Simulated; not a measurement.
# Si: B on a Si site, part 3 of 4

What does B on a Si site do to the electrons of Si? The defect is relaxed in a supercell and its densities are compared with the perfect crystal's.

DFT PBE, scalar-relativistic, plane waves, PAW.

### 4 The neutral defect

The input, input.yaml:

```yaml
crystal:
  lattice:
    - [-1.0e-06, -7.691861, 0.0]
    - [6.1674, 1.922965, 6.288814]
    - [-7.661131, 1.922965, 6.288814]
  atoms:
    - { symbol: B, position: [0.2192886403, 0.4976806864, 0.3800218093], spin: 0.2 }
    - { symbol: Si, position: [0.4686410723, 0.9942898233, 0.884779409] }
    - { symbol: Si, position: [0.7175041223, 0.491003724, 0.3806406569] }
    - { symbol: Si, position: [0.968839508, 0.9917808964, 0.8829364282] }
    - { symbol: Si, position: [0.0340522915, 0.0067710701, 0.1212896097] }
    - { symbol: Si, position: [0.2734993083, 0.5033085791, 0.5880711161], spin: 0.2 }
    - { symbol: Si, position: [0.5342977178, 0.0135595725, 0.1241389225] }
    - { symbol: Si, position: [0.7823968651, 0.5092977379, 0.6175386882] }
    - { symbol: Si, position: [0.1634882688, 0.8819508974, 0.7679700218] }
    - { symbol: Si, position: [0.6614589039, 0.8831531681, 0.767725558] }
    - { symbol: Si, position: [0.3942296509, 0.3964475319, 0.2811148635], spin: 0.2 }
    - { symbol: Si, position: [0.9453382001, 0.3981237173, 0.2791618827], spin: 0.2 }
    - { symbol: Si, position: [0.0926616842, 0.6116588048, 0.7257288522] }
    - { symbol: Si, position: [0.5767749327, 0.6115239549, 0.7273363005] }
    - { symbol: Si, position: [0.3367139664, 0.1212248858, 0.2396678209] }
    - { symbol: Si, position: [0.8451717602, 0.1235671698, 0.2375937791] }
    - { symbol: Si, position: [0.0158067961, 0.2405970887, 0.8129013067] }
    - { symbol: Si, position: [0.5112289542, 0.2420895626, 0.8144630684] }
    - { symbol: Si, position: [0.260191552, 0.718069466, 0.3230632668], spin: 0.2 }
    - { symbol: Si, position: [0.7640951916, 0.7408557227, 0.3159408711] }
    - { symbol: Si, position: [0.2354794519, 0.2616459336, 0.6762647339] }
    - { symbol: Si, position: [0.7350522067, 0.2593040116, 0.6831723106] }
    - { symbol: Si, position: [0.4833246468, 0.760821471, 0.1875537705] }
    - { symbol: Si, position: [0.99055086, 0.7574714997, 0.1866353651] }
    - { symbol: Si, position: [0.147804475, 0.0152326473, 0.5674885835] }
    - { symbol: Si, position: [0.6437775077, 0.0163734751, 0.5661465275] }
    - { symbol: Si, position: [0.3949557482, 0.5169088878, 0.0705658377] }
    - { symbol: Si, position: [0.8982071965, 0.5170416066, 0.0662902578] }
    - { symbol: Si, position: [0.1066085785, 0.4832720447, 0.9308292157] }
    - { symbol: Si, position: [0.6019482468, 0.4821902524, 0.9350620606] }
    - { symbol: Si, position: [0.3499305809, 0.9695070474, 0.4320295052] }
    - { symbol: Si, position: [0.8557024187, 0.9822164345, 0.4349064757] }
magnetization:
  spin_polarized: true
basis:
  ecutwfc: 420
  fft_grid_basis: typed
kpoints:
  mp_grid: { grid: [2, 2, 1] }
hamiltonian:
  xc: pbe
  pseudopotentials: { kind: paw }
scf:
  occupations: { method: gaussian, width: 0.05 }
output:
  forces: true
  stress: false
  eigenvalues: true
  bader: true
  write_density: true
  volumetric_format: npy
  populations: true
```

Command:

```sh
> dft run input.yaml --threads 4 --pin off --max-ram 10240MiB --backend cpu --events-out ev --progress --plain --runs-dir out
```

Output:

```text
Warning: RAYON_NUM_THREADS=4 ignored (pool sized by the plan → 4); use --threads N
Engine: dft, aarch64-unknown-linux-gnu
Pseudopotentials: kind: paw
Pseudopotential: B, paw, valence charge 3, recommended cutoff 420 eV (normal), B.paw
Pseudopotential: Si, paw, valence charge 4, recommended cutoff 420 eV (normal), Si.paw
Functional definition: PBE
  parameter kappa = 0.804
  parameter beta = 0.06672455060314922
  exchange = pbe_x(kappa = kappa, mu = beta*pi^2/3)
  correlation = pbe_c(beta = beta)
Crystal: 32 atoms, lattice volume = 668.923 Å³
Basis set: ecut = 420 eV, 13067 PW (Γ), exchange–correlation on 108×128×144 points (8 copies of the dense FFT grid, shifted against one another)
Bands: 96, of which v1, the nominal top of the filled ones, is band 64 counted from 1 (63 counted from 0)
Symmetry: 1 space group operations
Space group: P1 (ITA 1), of the structure as read, at distance tolerance 8.7e-5 Å
Magnetic group: BNS 1.1 (UNI 1), of the structure as read, at distance tolerance 8.7e-5 Å
k-points: 4
Non-local potential: B, projectors of the file, l = 0: 2, l = 1: 2, l = 2: 1
Non-local potential: Si, projectors of the file, l = 0: 2, l = 1: 2, l = 2: 2
PAW form: soft (Blöchl's): semilocal exchange-correlation on the pseudo side does not see the compensation charge
PAW one-centre angular grid: B, 110 points (default); XC on 64 Gauss nodes
PAW one-centre angular grid: Si, 110 points (default); XC on 64 Gauss nodes
Initial density: superposition of atomic densities (chi_scale 0.1, normalization cell)
Starting moments: Σ|m| = 1 μB on 5 of 32 sites
Initial wavefunctions: pseudopotential atomic-orbital guess
Functional: x = pbe(κ = 0.804, μ = 0.2195149727645171), c = pbe(β = 0.06672455060314922)
SCF iter   1: F=—  HF=-19866.360132 eV  |F-HF|=—  |Δ(HF+E_count)|=         —  Δρ=2.34e-2 (↑2.27e-2 ↓2.34e-2)  dr2=1.75e1  dr2_m=2.20e-2  M=0.000 μB ∫|m|=0.233 μB  β_m=0.30  ethr=3.10e-3  ⟨swp⟩=6.5  Hψ=3757  notcnv=0  defer=33
preconditioner: auto → Resta (q_TF=auto, 2.068 Å⁻¹)  ε∞=5.2  [insulator: Δε(μ)=0.373 eV  Ē_g=7.902 eV  σ=0.050 eV  W_gap=1.00  n_scr=106 (ndim 8)  ℏωp=16.2 eV  f_vac=0.000  D(μ)=0.00/eV (n_scr^D=0)  ε∞_Penn≈5.2]
spin=Collinear: Resta preconditioning applied to the charge; magnetization (m = ρ↑ − ρ↓) channel mixes plain (no charge-response kernel on spin).
SCF iter   2: F=—  HF=-19864.199476 eV  |F-HF|=—  |Δ(HF+E_count)|=    2.16e0  Δρ=1.68e-2 (↑1.64e-2 ↓1.68e-2)  dr2=8.29e0  dr2_m=1.14e-2  M=0.000 μB ∫|m|=0.185 μB  β_m=0.30  ethr=3.10e-3  ⟨swp⟩=2.6  Hψ=1112  notcnv=0  defer=144
SCF iter   3: F=—  HF=-19862.437099 eV  |F-HF|=—  |Δ(HF+E_count)|=    1.76e0  Δρ=4.88e-3 (↑4.88e-3 ↓4.72e-3)  dr2=9.02e-1  dr2_m=5.86e-3  M=0.000 μB ∫|m|=0.145 μB  β_m=0.30  ethr=3.10e-3  ⟨swp⟩=3.0  Hψ=1051  notcnv=0  defer=144
SCF iter   4: F=—  HF=-19862.313357 eV  |F-HF|=—  |Δ(HF+E_count)|=   1.24e-1  Δρ=1.55e-3 (↑1.43e-3 ↓1.55e-3)  dr2=8.11e-2  dr2_m=3.22e-3  M=0.000 μB ∫|m|=0.114 μB  β_m=0.30  ethr=7.10e-4  ⟨swp⟩=2.2  Hψ=934  notcnv=0  defer=220
SCF iter   5: F=—  HF=-19862.333478 eV  |F-HF|=—  |Δ(HF+E_count)|=   2.01e-2  Δρ=1.17e-3 (↑1.08e-3 ↓1.17e-3)  dr2=3.31e-2  dr2_m=1.77e-3  M=0.000 μB ∫|m|=0.088 μB  β_m=0.30  ethr=6.39e-5  ⟨swp⟩=1.9  Hψ=923  notcnv=0  defer=216
SCF iter   6: F=—  HF=-19862.360672 eV  |F-HF|=—  |Δ(HF+E_count)|=   2.72e-2  Δρ=5.82e-4 (↑5.57e-4 ↓5.82e-4)  dr2=7.00e-3  dr2_m=9.85e-4  M=0.000 μB ∫|m|=0.068 μB  β_m=0.30  ethr=2.60e-5  ⟨swp⟩=2.0  Hψ=891  notcnv=0  defer=216
SCF iter   7: F=—  HF=-19862.368641 eV  |F-HF|=—  |Δ(HF+E_count)|=   7.97e-3  Δρ=3.83e-4 (↑3.83e-4 ↓3.51e-4)  dr2=1.08e-3  dr2_m=5.52e-4  M=0.000 μB ∫|m|=0.053 μB  β_m=0.30  ethr=5.51e-6  ⟨swp⟩=2.1  Hψ=988  notcnv=0  defer=216
Mixer restart at iter 7: flushing history
spin-set hold released at iteration 7 (site moments contracting): the magnetisation degrees of freedom join the quasi-Newton model from the next iteration; the mixer history was flushed
SCF iter   8: F=—  HF=-19862.369503 eV  |F-HF|=—  |Δ(HF+E_count)|=   8.62e-4  Δρ=2.84e-4 (↑2.84e-4 ↓2.70e-4)  dr2=6.05e-4  dr2_m=3.12e-4  M=0.000 μB ∫|m|=0.042 μB  β_m=0.65  ethr=8.50e-7  ⟨swp⟩=2.1  Hψ=758  notcnv=0  defer=212
SCF iter   9: F=—  HF=-19862.370960 eV  |F-HF|=—  |Δ(HF+E_count)|=   1.46e-3  Δρ=3.48e-5 (↑3.48e-5 ↓2.78e-5)  dr2=2.91e-5  dr2_m=3.09e-6  M=-0.000 μB ∫|m|=0.008 μB  β_m=0.71  ethr=4.76e-7  ⟨swp⟩=2.0  Hψ=1064  notcnv=0  defer=212
SCF iter  10: F=—  HF=-19862.370987 eV  |F-HF|=—  |Δ(HF+E_count)|=   2.68e-5  Δρ=1.50e-5 (↑1.50e-5 ↓1.40e-5)  dr2=7.53e-6  dr2_m=5.15e-7  M=-0.000 μB ∫|m|=0.003 μB  β_m=0.86  ethr=2.29e-8  ⟨swp⟩=2.0  Hψ=1276  notcnv=0  defer=212
SCF iter  11: F=—  HF=-19862.371003 eV  |F-HF|=—  |Δ(HF+E_count)|=   1.59e-5  Δρ=3.36e-6 (↑3.06e-6 ↓3.36e-6)  dr2=1.17e-6  dr2_m=7.26e-9  M=0.000 μB ∫|m|=0.000 μB  β_m=0.85  ethr=5.93e-9  ⟨swp⟩=2.0  Hψ=1064  notcnv=0  defer=212
SCF iter  12: F=—  HF=-19862.371003 eV  |F-HF|=—  |Δ(HF+E_count)|=   4.46e-7  Δρ=1.58e-6 (↑1.58e-6 ↓1.46e-6)  dr2=5.81e-8  dr2_m=9.31e-9  M=0.000 μB ∫|m|=0.000 μB  β_m=0.92  ethr=7.87e-11  ⟨swp⟩=14.1  Hψ=5563  notcnv=0
SCF iter  13: F=—  HF=-19862.371003 eV  |F-HF|=—  |Δ(HF+E_count)|=   3.72e-8  Δρ=5.43e-7 (↑4.76e-7 ↓5.43e-7)  dr2=8.85e-9  dr2_m=1.16e-9  M=0.000 μB ∫|m|=0.000 μB  β_m=0.96  ethr=4.57e-11  ⟨swp⟩=4.0  Hψ=1876  notcnv=0
SCF iter  14: F=-19862.371003 eV  HF=-19862.371003 eV  |F-HF|=1.66e-9  |Δ(HF+E_count)|=   4.74e-9  Δρ=2.08e-7 (↑2.08e-7 ↓1.40e-7)  dr2=2.39e-9  dr2_m=9.35e-11  M=0.000 μB ∫|m|=0.000 μB  ethr=6.97e-12  ⟨swp⟩=3.0  Hψ=1776  notcnv=0
SCF 1 converged in 14 iterations: F = -19862.371003 eV  dr2 = 2.39e-9
WARN: the starting moments were not kept: the SCF closed with an absolute magnetisation of 4.2e-5 μB, where they sum to 1 μB in size (5 sites). That is at most 0.1 of that sum. Measured as dr2_m measures the in/out step, that magnetisation stands 2.5e-11 eV from none, at or under the dr2_threshold of 1.0e-7 eV: it is no larger than a step whose dr2_m would equal this threshold. The system may hold no moment; this SCF shows only that its start led to no more than that. To try another start: raise the starting moments (crystal.atoms[].spin, magnetization.per_species, magnetization.initial_magnetization, or on a non-collinear deck that types none of these the spinor_matrix: blocks that start its atoms; where the total moment is fixed, keep their sum and leave initial_magnetization as it is; typed ones take the place of any that the run laid by itself, positive ones on a crystal's lanthanoids without a Hubbard term where scf.initial_density.shell_occupations: [] is typed) or, if the notice of its spin-set hold's release reads "site moments contracting" or "site moments show no strong build", lengthen the hold (scf.mixing.spin_hold: { on: { confirm: 4 } }). Each may lead to a state that holds a moment. A second SCF, from the converged charge density, with the starting moments and any scf.initial_density.shell_occupations laid on it anew, would have followed, and was not run: the deck does not ask for one (magnetization.retry_lost_moments is false, the default). To let it run, set magnetization.retry_lost_moments: true and run the deck again, where that key's refused combinations let it; where memory then withholds it, that run's warning says so.
SCF converged after 14 iterations
Magnetization: 0.0000 μB (63.5000 up, 63.5000 down)
Absolute magnetization: 0.0000 μB (∫|ρ↑−ρ↓|, with the PAW one-centre terms)
Spin contamination: 0.0000 ħ² per cell (⟨S²⟩ above its minimum at these occupations)
Per-site moments (μB) at R_I (Å): [(-2.0673422442567217e-6, 0.8490713943918854), (3.28990228822021e-8, 0.9690167756905476), (1.2627197846020619e-6, 0.9649951683135166), (1.3841036491525944e-7, 0.9712577530008711), (-2.0815048739610205e-7, 0.9667592605612509), (-9.80704620294965e-7, 0.8490713943918854), (-2.5533671814205107e-9, 0.9749688651153234), (-1.4669161200837903e-7, 0.9649951683135166), (3.617273601759082e-8, 0.9823119932033672), (3.6206749839595545e-8, 0.9864212130865134), (-1.3036717129931586e-6, 0.8843825187062332), (-1.2040190068149534e-6, 0.8826273666631531), (8.341877256616582e-7, 0.9823119932033672), (1.004280946348531e-6, 0.9864212130865134), (6.180851781177075e-7, 0.9865518090671781), (6.26493783870622e-7, 0.9927633025330367), (7.057803074627035e-8, 0.9669303571417093), (5.0051813436887306e-8, 0.9634892074719952), (-8.898258633903369e-7, 0.8534354248617517), (-3.045051269813236e-7, 0.9645902954730573), (6.596964847235987e-7, 0.9639357711098855), (8.822761370555522e-8, 0.9662076775781002), (4.1493576258301396e-7, 0.9671140994698579), (3.580567431273804e-7, 0.9640937462795683), (-1.7442018725568887e-7, 0.9639357711098855), (-1.258666600983028e-7, 0.9662076775781002), (6.029036104636402e-7, 0.9660939480803954), (6.673286347263445e-7, 0.9640937462795683), (-1.7055662503856652e-7, 0.9660939480803954), (-5.4543751328800024e-8, 0.9634892074719952), (6.357025725044213e-7, 0.9666437922664356), (-3.6762937136546263e-8, 0.9641096262868983)]
Free energy (F): -19862.371003 eV
Harris-Foulkes:  -19862.371003 eV  (|F-HF|=1.66e-9)
Internal energy: -19862.371003 eV  (E = F + TS)
E sigma→0 (E₀):  -19862.371003 eV
Fermi energy:    5.369922 eV
--- Per-component energies (eV) ---
  E_band       = 82.163917
  E_kinetic    = 1282.235549
  E_local      = -1141.424387  (includes V_loc(G=0)·N_el)
  E_nonlocal   = 810.057162
  E_hartree    = 342.620145
  E_xc         = -1734.561522
  E_vxc        = -1476.118871  (∫ρ·V_xc dr)
  E_paw        = -15972.956546  (= ΣΔE_a)
  E_vpaw       = -77.825683  (= ΣTr[D̂ρ^β])
  E_aug_tail   = 0.000188  (compensation charges beyond the density's cutoff)
  E_ewald      = -3448.341593
  E_smearing   = -0.000000  (= −TS)
  E_closure    = -0.000000  (closes the sum)
  Σ components = -19862.371003   (vs F -19862.371003, Δ=0.00e0)
--- Forces (eV/Å), atoms counted from 1 ---
  atom   1  B      0.02136602    -0.01815214    -0.02273327
  atom   2  Si     0.00255178    -0.00334597     0.00583847
  atom   3  Si     0.01242616    -0.00618747    -0.02090110
  atom   4  Si     0.00221843     0.00381375     0.00380422
  atom   5  Si     0.00225666     0.00673483    -0.00893920
  atom   6  Si    -0.00156883    -0.01983794     0.01774584
  atom   7  Si    -0.00075829    -0.00343139     0.00835192
  atom   8  Si     0.00593638     0.01588071    -0.00018876
  atom   9  Si     0.00172553    -0.00157718     0.01087101
  atom  10  Si    -0.00351785     0.00314007     0.00224171
  atom  11  Si    -0.02909803    -0.00293075     0.02113162
  atom  12  Si    -0.00145670     0.02430746    -0.00278604
  atom  13  Si    -0.01187582    -0.00286230    -0.00782410
  atom  14  Si    -0.02149560     0.01106808    -0.00293783
  atom  15  Si     0.01002107    -0.00561952     0.00383344
  atom  16  Si     0.01005784     0.00140646     0.00760625
  atom  17  Si    -0.00319065     0.00100044    -0.00278429
  atom  18  Si     0.01216007     0.00315049     0.00072825
  atom  19  Si     0.01201863    -0.00356663     0.00472571
  atom  20  Si    -0.00676921     0.00211067    -0.00864559
  atom  21  Si     0.00431135    -0.00296072    -0.00412877
  atom  22  Si    -0.00470719    -0.00102592     0.00441302
  atom  23  Si     0.00309776    -0.00297840     0.00660095
  atom  24  Si    -0.00392994     0.00165196     0.00145462
  atom  25  Si    -0.01437609     0.00232621    -0.00814011
  atom  26  Si     0.00967364    -0.00118300    -0.00269141
  atom  27  Si    -0.00316723    -0.00244183     0.00403336
  atom  28  Si    -0.00954386     0.00852637    -0.00245887
  atom  29  Si     0.00686764     0.00433562    -0.00259999
  atom  30  Si     0.00210736    -0.01173565     0.00259146
  atom  31  Si    -0.00028144    -0.00123314    -0.00415490
  atom  32  Si    -0.00305970     0.00161692    -0.00406206
  max |Σ_I F_I| component: 4.45e-6 eV/Å
--- Band table (eV; the first three rows and the last of 8) ---
  k-point 0 ↑: bands = ["-6.2507", "-5.4517", "-5.0352", "-4.3190", "-4.1383", "-4.0708", "-4.0010", "-3.8316", "-3.7709", "-3.7628", "-3.6435", "-3.3076", "-3.2754", "-3.2374", "-2.3540", "-2.3169", "-1.8069", "-1.7180", "-1.4107", "-0.9092", "-0.8940", "-0.8273", "-0.7125", "-0.6352", "-0.2410", "-0.0710", "0.1386", "0.4627", "0.6334", "1.1746", "1.3727", "1.5880", "1.6267", "1.7809", "2.3068", "2.3126", "2.3560", "2.3919", "2.4474", "2.5155", "2.8861", "2.9232", "3.0257", "3.0977", "3.1143", "3.1877", "3.3549", "3.3768", "3.4332", "3.6538", "3.6720", "3.7199", "3.7679", "3.8544", "4.2225", "4.2605", "4.3661", "4.7137", "4.8065", "5.0265", "5.1276", "5.1333", "5.6051", "5.8834", "6.1437", "6.4214", "6.5325", "6.6594", "7.1087", "7.2109", "7.2942", "7.3883", "7.4527", "7.5730", "7.7401", "7.8392", "7.8744", "8.1004", "8.1382", "8.2805", "8.4773", "8.5268", "8.7005", "8.7955", "8.8912", "8.9058", "8.9243", "8.9635", "9.0062", "9.0287", "9.0752", "9.1164", "9.1300", "9.2964", "9.3964", "9.4851"]
[... 3 lines left out ...]
--- Löwdin populations: 32 sites ---
  site symbol       q [e]    m [muB]
     0      B      3.7354    -0.0000
     1     Si      3.9584     0.0000
     2     Si      3.9772     0.0000
     3     Si      3.9546     0.0000
     4     Si      3.9607    -0.0000
     5     Si      3.7743    -0.0000
     6     Si      3.9517    -0.0000
     7     Si      3.9538    -0.0000
     8     Si      3.9445     0.0000
     9     Si      3.9438     0.0000
    10     Si      3.7814    -0.0000
    11     Si      3.7731    -0.0000
    12     Si      3.9541     0.0000
    13     Si      3.9470     0.0000
    14     Si      3.9541     0.0000
    15     Si      3.9542     0.0000
    16     Si      3.9631     0.0000
    17     Si      3.9629    -0.0000
    18     Si      3.7884    -0.0000
    19     Si      3.9636    -0.0000
    20     Si      3.9695     0.0000
    21     Si      3.9633     0.0000
    22     Si      3.9772     0.0000
    23     Si      3.9739     0.0000
    24     Si      3.9544    -0.0000
    25     Si      3.9547    -0.0000
    26     Si      3.9624     0.0000
    27     Si      3.9659     0.0000
    28     Si      3.9544    -0.0000
    29     Si      3.9564    -0.0000
    30     Si      3.9558     0.0000
    31     Si      3.9533    -0.0000
  spilling = 0.009941 (of n_electrons = 127.000000)
--- Bader charges: 32 sites ---
  site symbol  charge [e]  shift [e]    m [muB]
     0      B     -1.0438     0.0277     0.0000
     1     Si      0.0133     0.0021     0.0000
     2     Si      0.0145     0.0073     0.0000
     3     Si      0.0168     0.0015     0.0000
     4     Si      0.0163     0.0034     0.0000
     5     Si      0.4737     0.0232     0.0000
     6     Si      0.0236     0.0025     0.0000
     7     Si      0.0027     0.0004     0.0000
     8     Si      0.0134     0.0005     0.0000
     9     Si      0.0124     0.0005     0.0000
    10     Si      0.3123     0.0033     0.0000
    11     Si      0.3181     0.0029     0.0000
    12     Si      0.0114     0.0013     0.0000
    13     Si      0.0132     0.0007     0.0000
    14     Si      0.0067     0.0008     0.0000
    15     Si      0.0038     0.0003     0.0000
    16     Si     -0.0779     0.0066     0.0000
    17     Si     -0.0756     0.0067     0.0000
    18     Si      0.3500     0.0147     0.0000
    19     Si     -0.0885     0.0072     0.0000
    20     Si     -0.0741     0.0028     0.0000
    21     Si     -0.0828     0.0068     0.0000
    22     Si     -0.0998     0.0061     0.0000
    23     Si     -0.0967     0.0074     0.0000
    24     Si      0.0010     0.0001     0.0000
    25     Si     -0.0029     0.0008     0.0000
    26     Si      0.0078     0.0033     0.0000
    27     Si     -0.0007     0.0026     0.0000
    28     Si      0.0016     0.0000     0.0000
    29     Si      0.0111     0.0011     0.0000
    30     Si      0.0181     0.0020     0.0000
    31     Si      0.0012     0.0001     0.0000
  estimated error of the sums over rays = 4.9e-4 e
```

Run time: 2.4 min. Hardware: 4 threads of Arm Neoverse V1, shared host; peak memory 1.9 GiB.

Density of the defect cell less that of the perfect one in a lattice plane of the grid's cell (edges 7.69 and 10.10 Å, at 0.498 of the third edge), which holds B and Si.

Ten even steps from ' ' (-229.84 × 10⁻³ e/Å³) to '@' (405.53 × 10⁻³ e/Å³):
```
--==--------------------------------
------------------------------------
------==----------------------------
------------------------------------
--------::::::::--------------------
------::..::::::::------------------
------::==++++::--------------------
----====------====------------------
----==--    ::==--------------------
------========----------------------
------==##**------------------------
----==@@%%@@==----------------------
==--==@@@@%%==--====--------------==
========++========----------------==
====--------====------------------==
==----------====------------------==
==----------==----------------------
--------------::--------------------
------------------------------------
------------------------------------
```
Columns run along the first of these edges and rows up along the second, over one cell in 18 and 20 even steps from the bottom left corner. Atoms in the plane (fractional): B at (0.22, 0.38), Si at (0.72, 0.38), Si at (0.27, 0.59), Si at (0.78, 0.62), Si at (0.11, 0.93), Si at (0.60, 0.94).

(Part 3 of 4 ends here.)
